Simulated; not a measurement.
# TiMoS4: what a guessed cell relaxes into, part 3 of 3

Aim: relax a trial structure of TiMoS4 and see where it ends.

DFT PBE, scalar-relativistic, plane waves, PAW.

**4. Final relaxation**

The end of the coarse run is made exact in the group found at a tolerance of 0.06 Å and reduced to its primitive cell.

File input.yaml:

```yaml
crystal:
  lattice:
    - [0.0, 3.5787462033, 3.5787462033]
    - [3.5787462033, 0.0, 3.5787462033]
    - [3.5787462033, 3.5787462033, 0.0]
  atoms:
    - { symbol: Ti, position: [0.0, 0.0, 0.0], spin: -0.35 }
    - { symbol: Mo, position: [0.25, 0.25, 0.25] }
    - { symbol: S, position: [0.6252289273, 0.6252289273, 0.124313218] }
    - { symbol: S, position: [0.6252289273, 0.124313218, 0.6252289273] }
    - { symbol: S, position: [0.124313218, 0.6252289273, 0.6252289273] }
    - { symbol: S, position: [0.6252289273, 0.6252289273, 0.6252289273] }
basis:
  ecutwfc: 420
kpoints:
  mp_grid: { grid: [10, 10, 10] }
hamiltonian:
  xc: pbe
scf:
  occupations: { method: gaussian, width: 0.1 }
output:
  forces: true
  stress: true
  eigenvalues: true
  populations: true
magnetization:
  spin_polarized: true
relax:
  adjacent_minimum: "off"
  f_tol: 0.01
  max_steps: 80
  cell: { stress_tol: 0.05 }
```

The run is started by

```bash
$ dft run input.yaml --threads 1 --pin off --max-ram 2560MiB --backend cpu --events-out ev --progress --plain --runs-dir out
```

Output:

```text
Warning: RAYON_NUM_THREADS=1 ignored (pool sized by the plan → 1); use --threads N
Engine: dft, aarch64-unknown-linux-gnu
Pseudopotentials: kind: paw
Pseudopotential: Ti, paw, valence charge 12, recommended cutoff 420 eV (normal), Ti.paw
Pseudopotential: Mo, paw, valence charge 14, recommended cutoff 420 eV (normal), Mo.paw
Pseudopotential: S, paw, valence charge 6, recommended cutoff 420 eV (normal), S.paw
Functional definition: PBE
  parameter kappa = 0.804
  parameter beta = 0.06672455060314922
  exchange = pbe_x(kappa = kappa, mu = beta*pi^2/3)
  correlation = pbe_c(beta = beta)
Crystal: 6 atoms, lattice volume = 91.669 Å³
Basis set: ecut = 420 eV, 1807 PW (Γ), exchange–correlation on 72×72×72 points (8 copies of the dense FFT grid, shifted against one another)
Bands: 32, of which v1, the nominal top of the filled ones, is band 25 counted from 1 (24 counted from 0)
Symmetry: 24 space group operations
Space group: F-43m (ITA 216), of the structure as read, at distance tolerance 4.5e-5 Å
Magnetic group: BNS 216.74 (UNI 1576), of the structure as read, at distance tolerance 4.5e-5 Å
k-points: 47 of 1000 (time reversal used)
Non-local potential: Ti, projectors of the file, l = 0: 3, l = 1: 2, l = 2: 3, l = 3: 1
Non-local potential: Mo, projectors of the file, l = 0: 3, l = 1: 2, l = 2: 2, l = 3: 1
Non-local potential: S, projectors of the file, l = 0: 2, l = 1: 2, l = 2: 2
PAW form: soft (Blöchl's): semilocal exchange-correlation on the pseudo side does not see the compensation charge
PAW one-centre angular grid: Ti, 590 points (default); XC on 64 Gauss nodes
PAW one-centre angular grid: Mo, 590 points (default); XC on 64 Gauss nodes
PAW one-centre angular grid: S, 110 points (default); XC on 64 Gauss nodes
Initial density: superposition of atomic densities (chi_scale 0.1, normalization cell, long waves kept (reshape's long-wave potential 0.00 eV rms))
Starting moments: Σ|m| = 0.35 μB on 1 of 6 sites
Initial wavefunctions: pseudopotential atomic-orbital guess
Functional: x = pbe(κ = 0.804, μ = 0.2195149727645171), c = pbe(β = 0.06672455060314922)
SCF iter   1: F=—  HF=-11059.645061 eV  |F-HF|=—  |Δ(HF+E_count)|=         —  Δρ=5.69e-2 (↑5.63e-2 ↓5.69e-2)  dr2=2.72e1  dr2_m=9.32e-4  M=-0.271 μB ∫|m|=0.372 μB  β_m=0.30  ethr=3.10e-3  ⟨swp⟩=5.0  Hψ=12847  notcnv=0
Mixer restart at iter 1: flushing history
preconditioner: auto → Kerker (q_TF=auto, 2.466 Å⁻¹)  [metal: Δε(μ)=0.005 eV  Ē_g=7.607 eV  σ=0.100 eV  W_gap=0.03  n_scr=14 (ndim 8)  ℏωp=22.6 eV  f_vac=0.000  D(μ)=5.72/eV (n_scr^D=58)]
spin=Collinear: Kerker preconditioning applied to the charge; magnetization (m = ρ↑ − ρ↓) channel mixes plain (no charge-response kernel on spin).
SCF iter   2: F=—  HF=-11058.513614 eV  |F-HF|=—  |Δ(HF+E_count)|=    1.13e0  Δρ=1.90e-2 (↑1.90e-2 ↓1.86e-2)  dr2=3.20e0  dr2_m=2.48e-3  M=-0.217 μB ∫|m|=0.368 μB  β_m=0.35  ethr=3.10e-3  ⟨swp⟩=3.0  Hψ=6899  notcnv=0  defer=118
SCF iter   3: F=—  HF=-11058.304739 eV  |F-HF|=—  |Δ(HF+E_count)|=   2.09e-1  Δρ=1.02e-2 (↑1.02e-2 ↓1.02e-2)  dr2=8.58e-1  dr2_m=2.46e-3  M=-0.192 μB ∫|m|=0.372 μB  β_m=0.61  ethr=3.10e-3  ⟨swp⟩=2.9  Hψ=4476  notcnv=0  defer=122
SCF iter   4: F=—  HF=-11058.094117 eV  |F-HF|=—  |Δ(HF+E_count)|=   2.11e-1  Δρ=3.71e-3 (↑2.26e-3 ↓3.71e-3)  dr2=3.09e-2  dr2_m=1.05e-3  M=-0.125 μB ∫|m|=0.362 μB  β_m=0.80  ethr=1.72e-3  ⟨swp⟩=3.3  Hψ=5982  notcnv=0  defer=121
SCF iter   5: F=—  HF=-11058.125516 eV  |F-HF|=—  |Δ(HF+E_count)|=         —  Δρ=3.53e-3 (↑2.35e-3 ↓3.53e-3)  dr2=4.52e-2  dr2_m=3.20e-3  M=-0.025 μB ∫|m|=0.266 μB  β_m=0.80  ethr=6.18e-5  ⟨swp⟩=2.1  Hψ=5934  notcnv=0  defer=122
Mixer restart at iter 5: flushing history
SCF iter   6: F=—  HF=-11058.130840 eV  |F-HF|=—  |Δ(HF+E_count)|=   5.32e-3  Δρ=4.89e-3 (↑4.89e-3 ↓3.89e-3)  dr2=1.58e-1  dr2_m=1.07e-3  M=0.000 μB ∫|m|=0.220 μB  β_m=0.37  ethr=6.18e-5  ⟨swp⟩=2.2  Hψ=5718  notcnv=0  defer=122  recentre
SCF iter   7: F=—  HF=-11058.124037 eV  |F-HF|=—  |Δ(HF+E_count)|=   6.80e-3  Δρ=2.11e-3 (↑1.45e-3 ↓2.11e-3)  dr2=1.05e-2  dr2_m=1.73e-3  M=-0.010 μB ∫|m|=0.237 μB  β_m=0.28  ethr=6.18e-5  ⟨swp⟩=2.1  Hψ=5611  notcnv=0  defer=124
SCF iter   8: F=—  HF=-11058.123455 eV  |F-HF|=—  |Δ(HF+E_count)|=   5.82e-4  Δρ=1.16e-3 (↑9.84e-4 ↓1.16e-3)  dr2=2.80e-4  dr2_m=9.02e-4  M=0.001 μB ∫|m|=0.208 μB  β_m=0.61  ethr=2.09e-5  ⟨swp⟩=1.4  Hψ=3344  notcnv=0  defer=122
SCF iter   9: F=—  HF=-11058.123581 eV  |F-HF|=—  |Δ(HF+E_count)|=   1.26e-4  Δρ=2.66e-4 (↑2.21e-4 ↓2.66e-4)  dr2=9.67e-6  dr2_m=4.69e-5  M=0.025 μB ∫|m|=0.135 μB  β_m=0.80  ethr=5.60e-7  ⟨swp⟩=2.4  Hψ=5100  notcnv=0  defer=122
SCF iter  10: F=—  HF=-11058.123657 eV  |F-HF|=—  |Δ(HF+E_count)|=   7.63e-5  Δρ=2.20e-4 (↑1.66e-4 ↓2.20e-4)  dr2=2.30e-5  dr2_m=2.87e-5  M=0.023 μB ∫|m|=0.111 μB  β_m=0.90  ethr=1.93e-8  ⟨swp⟩=2.8  Hψ=5651  notcnv=0  defer=122
SCF iter  11: F=—  HF=-11058.123739 eV  |F-HF|=—  |Δ(HF+E_count)|=   8.15e-5  Δρ=1.38e-4 (↑1.25e-4 ↓1.38e-4)  dr2=3.49e-5  dr2_m=8.70e-6  M=0.014 μB ∫|m|=0.061 μB  β_m=0.95  ethr=1.93e-8  ⟨swp⟩=3.0  Hψ=5978  notcnv=0  defer=122
SCF iter  12: F=—  HF=-11058.123788 eV  |F-HF|=—  |Δ(HF+E_count)|=   4.96e-5  Δρ=1.04e-4 (↑1.04e-4 ↓7.73e-5)  dr2=3.48e-5  dr2_m=3.34e-6  M=0.009 μB ∫|m|=0.034 μB  β_m=0.97  ethr=1.93e-8  ⟨swp⟩=2.8  Hψ=5648  notcnv=0  defer=122
SCF iter  13: F=—  HF=-11058.123806 eV  |F-HF|=—  |Δ(HF+E_count)|=   1.79e-5  Δρ=3.38e-5 (↑3.04e-5 ↓3.38e-5)  dr2=6.48e-7  dr2_m=7.76e-7  M=0.004 μB ∫|m|=0.012 μB  β_m=0.99  ethr=1.93e-8  ⟨swp⟩=2.5  Hψ=5564  notcnv=0  defer=121
SCF iter  14: F=—  HF=-11058.123809 eV  |F-HF|=—  |Δ(HF+E_count)|=   3.44e-6  Δρ=1.82e-5 (↑1.24e-5 ↓1.82e-5)  dr2=1.05e-6  dr2_m=5.07e-8  M=0.001 μB ∫|m|=0.004 μB  β_m=0.97  ethr=1.30e-9  ⟨swp⟩=2.9  Hψ=5686  notcnv=0  defer=121
SCF iter  15: F=—  HF=-11058.123810 eV  |F-HF|=—  |Δ(HF+E_count)|=   2.75e-7  Δρ=4.57e-6 (↑4.57e-6 ↓2.00e-6)  dr2=5.22e-8  dr2_m=4.20e-9  M=0.000 μB ∫|m|=0.001 μB  β_m=0.99  ethr=1.30e-9  ⟨swp⟩=2.2  Hψ=5434  notcnv=0  defer=121
SCF iter  16: F=—  HF=-11058.123810 eV  |F-HF|=—  |Δ(HF+E_count)|=   1.39e-8  Δρ=1.05e-6 (↑1.05e-6 ↓6.43e-7)  dr2=1.49e-9  dr2_m=4.50e-10  M=0.000 μB ∫|m|=0.000 μB  β_m=0.99  ethr=1.04e-10  ⟨swp⟩=2.4  Hψ=4401  notcnv=0  defer=121
SCF iter  17: F=-11058.123810 eV  HF=-11058.123810 eV  |F-HF|=1.31e-10  |Δ(HF+E_count)|=   1.36e-9  Δρ=2.35e-7 (↑2.19e-7 ↓2.35e-7)  dr2=1.85e-10  dr2_m=2.12e-11  M=0.000 μB ∫|m|=0.000 μB  ethr=2.98e-12  ⟨swp⟩=5.9  Hψ=11807  notcnv=0
WARN: the starting moments were not kept: the SCF closed with an absolute magnetisation of 1.8e-5 μB, where they sum to 0.35 μB in size (1 site). That is at most 0.1 of that sum. Measured as dr2_m measures the in/out step, that magnetisation stands 7.6e-11 eV from none, at or under the dr2_threshold of 1.0e-7 eV: it is no larger than a step whose dr2_m would equal this threshold. The system may hold no moment; this SCF shows only that its start led to no more than that. To try another start: raise the starting moments (crystal.atoms[].spin, magnetization.per_species, magnetization.initial_magnetization, or on a non-collinear deck that types none of these the spinor_matrix: blocks that start its atoms; where the total moment is fixed, keep their sum and leave initial_magnetization as it is; typed ones take the place of any that the run laid by itself, positive ones on a crystal's lanthanoids without a Hubbard term where scf.initial_density.shell_occupations: [] is typed) or, if the notice of its spin-set hold's release reads "site moments contracting" or "site moments show no strong build", lengthen the hold (scf.mixing.spin_hold: { on: { confirm: 4 } }). Each may lead to a state that holds a moment. A second SCF, from the converged charge density, with the starting moments and any scf.initial_density.shell_occupations laid on it anew, would have followed, and was not run: the deck does not ask for one (magnetization.retry_lost_moments is false, the default). To let it run, set magnetization.retry_lost_moments: true and run the deck again, where that key's refused combinations let it; where memory then withholds it, that run's warning says so.
SCF 1 converged in 17 iterations: F = -11058.123810 eV  dr2 = 1.85e-10
relax step   1: F+E_penalty+E_count = -11058.12380973 eV  Δ(F+E_penalty+E_count) = +0.000e0 eV  max|allowed force component| = 3.595e-2 eV/Å  Δτ_max = 0.0000 Å  P = -0.225 GPa  Ω = 91.669 Å³  (17 SCF iters, dr2 threshold 1.00e-7 eV, accepted)
[... 20 lines left out ...]
relax step   2: F+E_penalty+E_count = -11058.12424864 eV  Δ(F+E_penalty+E_count) = -4.389e-4 eV  max|allowed force component| = 1.534e-2 eV/Å  Δτ_max = 0.0015 Å  P = -0.025 GPa  Ω = 91.481 Å³  energy of the carried Pulay correction = +2.117e-5 eV  (9 SCF iters, dr2 threshold 1.27e-7 eV, accepted)
[... 13 lines left out ...]
relax step   3: F+E_penalty+E_count = -11058.12431308 eV  Δ(F+E_penalty+E_count) = -6.444e-5 eV  max|allowed force component| = 8.411e-5 eV/Å  Δτ_max = 0.0011 Å  P = +0.002 GPa  Ω = 91.456 Å³  energy of the carried Pulay correction = +2.397e-5 eV  (7 SCF iters, dr2 threshold 1.47e-8 eV, accepted)
[... 15 lines left out ...]
relax step   4: F+E_penalty+E_count = -11058.12428606 eV  Δ(F+E_penalty+E_count) = +2.702e-5 eV  max|allowed force component| = 8.366e-5 eV/Å  Δτ_max = 0.0000 Å  P = +0.002 GPa  Ω = 91.456 Å³  stress off target by 1.87e-3 GPa  SCF on the basis re-selected at this cell (its energy is not comparable with the rows above)  (9 SCF iters)
basis re-selected at this cell: Δ(F+E_penalty+E_count) = +2.702e-5 eV, ΔP = -0.000 GPa vs the last step (what re-selecting the basis moved, of the pressure what is left beyond the Pulay correction that the steps carried, after the strain that the cell walked since its last selection, with what the two solves' SCF thresholds leave and, on support functions, any second-order correction that the steps lacked; it is no measure of the basis error at this ecutwfc). This SCF's stress stands 1.87e-3 GPa from its target on what of the cell is left free (relax.cell.stress_tol is 5.00e-2 GPa) and its largest allowed force component is 8.37e-5 eV/Å (relax.f_tol is 1.00e-2 eV/Å): within both
SCF converged after 9 iterations
Magnetization: 0.0000 μB (25.0000 up, 25.0000 down)
Absolute magnetization: 0.0000 μB (∫|ρ↑−ρ↓|, with the PAW one-centre terms)
Spin contamination: 0.0000 ħ² per cell (⟨S²⟩ above its minimum at these occupations)
Per-site moments (μB) at R_I (Å): [(-2.5316258609327834e-6, 1.2230666562009733), (4.279453590444477e-6, 1.2230947090600421), (-6.099517499003248e-8, 1.0429151290227057), (-6.099517507349554e-8, 1.0429151290227057), (-6.099517497690054e-8, 1.0429151290227057), (-6.09951749939136e-8, 1.0429151290227057)]
Free energy (F): -11058.124286 eV
Harris-Foulkes:  -11058.124286 eV  (|F-HF|=1.09e-11)
Internal energy: -11058.098593 eV  (E = F + TS)
E sigma→0 (E₀):  -11058.111440 eV
Entropy (-TS):   -0.025693 eV (-4.282 meV/atom)
Fermi energy:    13.711433 eV
--- Per-component energies (eV) ---
  E_band       = -180.385177
  E_kinetic    = 1138.970593
  E_local      = -2133.793989  (includes V_loc(G=0)·N_el)
  E_nonlocal   = 273.109914
  E_hartree    = 788.024923
  E_xc         = -667.959997
  E_vxc        = -699.282530  (∫ρ·V_xc dr)
  E_paw        = -6650.295030  (= ΣΔE_a)
  E_vpaw       = -335.439185  (= ΣTr[D̂ρ^β])
  E_aug_tail   = 0.000169  (compensation charges beyond the density's cutoff)
  E_ewald      = -3806.155177
  E_smearing   = -0.025693  (= −TS)
  E_closure    = 0.000000  (closes the sum)
  Σ components = -11058.124286   (vs F -11058.124286, Δ=0.00e0)
--- Forces (eV/Å), atoms counted from 1 ---
  atom   1  Ti     0.00000000    -0.00000000    -0.00000000
  atom   2  Mo    -0.00000000     0.00000000     0.00000000
  atom   3  S      0.00008366     0.00008366    -0.00008366
  atom   4  S      0.00008366    -0.00008366     0.00008366
  atom   5  S     -0.00008366     0.00008366     0.00008366
  atom   6  S     -0.00008366    -0.00008366    -0.00008366
  max |Σ_I F_I| component: 7.46e-17 eV/Å
--- Stress (GPa, compression-positive) ---
        0.001869       0.000000       0.000000
        0.000000       0.001869       0.000000
        0.000000       0.000000       0.001869
  P = ⅓ Tr σ = 0.0019 GPa (0.019 kbar)
--- Band table (eV; the first three rows and the last of 94) ---
  k-point 0 ↑: bands = ["-47.4291", "-43.9288", "-21.5172", "-21.5172", "-21.5172", "-20.1818", "-20.1818", "-20.1818", "-4.4194", "1.1223", "1.1223", "1.1223", "3.4573", "6.1053", "6.1053", "6.1053", "7.3143", "7.3143", "11.9347", "12.9463", "12.9463", "12.9463", "14.5711", "14.5711", "14.7441", "14.7441", "14.7441", "15.1868", "15.1868", "15.1868", "15.4071", "15.4071"]
[... 3 lines left out ...]
--- Relaxed structure (3 steps of the walk, 3 accepted, 1 SCFs on fresh bases) ---
  F+E_penalty+E_count = -11058.12428606 eV   max|allowed force component| = 8.366e-5 eV/Å   (the final SCF, on the basis selected at the relaxed cell)
  cell:  # Å, volume = 91.4565 Å³
    - [2.1909878588150994e-33, 3.575977700567384, 3.575977700567384]
    - [3.575977700567384, -3.464864040034004e-33, 3.575977700567384]
    - [3.575977700567384, 3.575977700567384, -4.1272624043104304e-33]
  atoms:
    - { symbol: Ti, position: [2.3584080163366796e-18, 2.302866106685272e-18, 2.2978168421715086e-18] }
    - { symbol: Mo, position: [0.25, 0.25, 0.25] }
    - { symbol: S, position: [0.625015768657755, 0.625015768657755, 0.12495269402673492] }
    - { symbol: S, position: [0.625015768657755, 0.12495269402673492, 0.6250157686577551] }
    - { symbol: S, position: [0.12495269402673492, 0.625015768657755, 0.6250157686577551] }
    - { symbol: S, position: [0.625015768657755, 0.625015768657755, 0.625015768657755] }
--- Löwdin populations: 6 sites ---
  site symbol       q [e]    m [muB]
     0     Ti     11.4134    -0.0000
     1     Mo     13.9559     0.0000
     2      S      5.9688    -0.0000
     3      S      5.9688    -0.0000
     4      S      5.9688    -0.0000
     5      S      5.9688    -0.0000
  spilling = 0.015111 (of n_electrons = 50.000000)
```

Run time: 2.8 min. Hardware: 1 thread of Arm Neoverse V1, shared host; peak memory 0.51 GiB.

Relaxation path:

```csv
step,E - E(step 1) (eV/cell),largest force component (eV/Å),pressure (GPa),volume (Å³)
1,0.0000,0.0360,-0.23,91.67
2,-0.0004,0.0153,-0.03,91.48
3,-0.0005,0.0001,0.00,91.46
4,-0.0005,0.0001,0.00,91.46
```

Step 1 is the start. Step 4 repeats the geometry before it on a plane-wave basis chosen anew for that cell, so its energy need not be comparable with the rows above.

Lengths and angles in the start's conventional setting:

|  | before | after | change |
| --- | --- | --- | --- |
| a (Å) | 7.157 | 7.152 | -0.1 % |
| b (Å) | 7.157 | 7.152 | -0.1 % |
| c (Å) | 7.157 | 7.152 | -0.1 % |
| volume (Å³/atom) | 15.28 | 15.24 | -0.2 % |
| shortest distance (Å) | 2.526 | 2.528 | +0.1 % |
| space group (0.01 Å) | F-43m | F-43m | same |

Forces and stress were held to the start's 24 operations: a distortion of lower symmetry was not tested.

By site:

```
atom  Löwdin electrons
 Ti1             11.41
 Mo2             13.96
  S3              5.97
  S4              5.97
  S5              5.97
  S6              5.97
```

The Löwdin counts miss 0.76 of the 50 electrons, which the atomic orbitals do not span, so they are no charges.

**5. The same system, input altered**

File input.yaml:

```yaml
crystal:
  lattice:
    - [0.0, 3.5759777006, 3.5759777006]
    - [3.5759777006, 0.0, 3.5759777006]
    - [3.5759777006, 3.5759777006, 0.0]
  atoms:
    - { symbol: Ti, position: [0.0, 0.0, 0.0], spin: -0.35 }
    - { symbol: Mo, position: [0.25, 0.25, 0.25] }
    - { symbol: S, position: [0.6250157687, 0.6250157687, 0.124952694] }
    - { symbol: S, position: [0.6250157687, 0.124952694, 0.6250157687] }
    - { symbol: S, position: [0.124952694, 0.6250157687, 0.6250157687] }
    - { symbol: S, position: [0.6250157687, 0.6250157687, 0.6250157687] }
basis:
  ecutwfc: 420
kpoints:
  mp_grid: { grid: [10, 10, 10] }
hamiltonian:
  xc: pbe
scf:
  occupations: { method: gaussian, width: 0.1 }
  mixing_beta: 400
  max_iter: 50
output:
  forces: true
  eigenvalues: true
  stress: true
magnetization:
  spin_polarized: true
```

The run is started by

```bash
$ dft run input.yaml --threads 1 --pin off --max-ram 2560MiB --backend cpu --events-out ev --progress --plain --runs-dir out
```

Output:

```text
Error: YAML parse error: error: line 21 column 3: unknown field `mixing_beta`, expected one of max_iter, algorithm, n_extra_bands, self_checks, convergence, lower_state_search, omitted_lower_state_checks, lower_solution_reach, mixing, occupations, eigensolver, initial_density, exx
  --> <input>:21:3
   |
19 | scf:
20 |   occupations: { method: gaussian, width: 0.1 }
21 |   mixing_beta: 400
   |   ^ unknown field `mixing_beta`, expected one of max_iter, algorithm, n_extra_bands, self_checks, convergence, lower_state_search, omitted_lower_state_checks, lower_solution_reach, mixing, occupations, eigensolver, initial_density, exx
22 |   max_iter: 50
23 | output:
   |
```

Run time: 0.02 s. Hardware: 1 thread of Arm Neoverse V1, shared host; peak memory 0.021 GiB.

**6. Reading the log**

The program refused the input before any cycle. The line that matters: «line 21 column 3: unknown field `mixing_beta`, expected one of max_iter, algorithm, n_extra_bands, self_checks, convergence, ...»

Look at the input: scf.mixing_beta is 400; scf.max_iter is 50. A setting was typed under another program's name, or in the wrong section.


**7. Summary of results**

What follows sums up all 3 parts. Changes of volume or cell count from the first structure of part 1.

| quantity | value |
| --- | --- |
| symmetry at the end (tolerance 0.05 Å) | space group F-43m (No. 216) |
| conventional cell | a = 7.152 Å, b = 7.152 Å, c = 7.152 Å, α = 90.00°, β = 90.00°, γ = 90.00° |
| volume | 15.24 Å³/atom |
| energy over the elements | +0.97 eV/atom |
| gap on the mesh | none (metal) |

**Reading.** The space group F-43m (No. 216) is kept, and the volume per atom shrinks by 35.8 % from the first guess. With a positive formation energy it can't be a ground state. No finished test with a distortion of lower symmetry is shown, so the end may be a saddle point. Other magnetic orders were not searched.
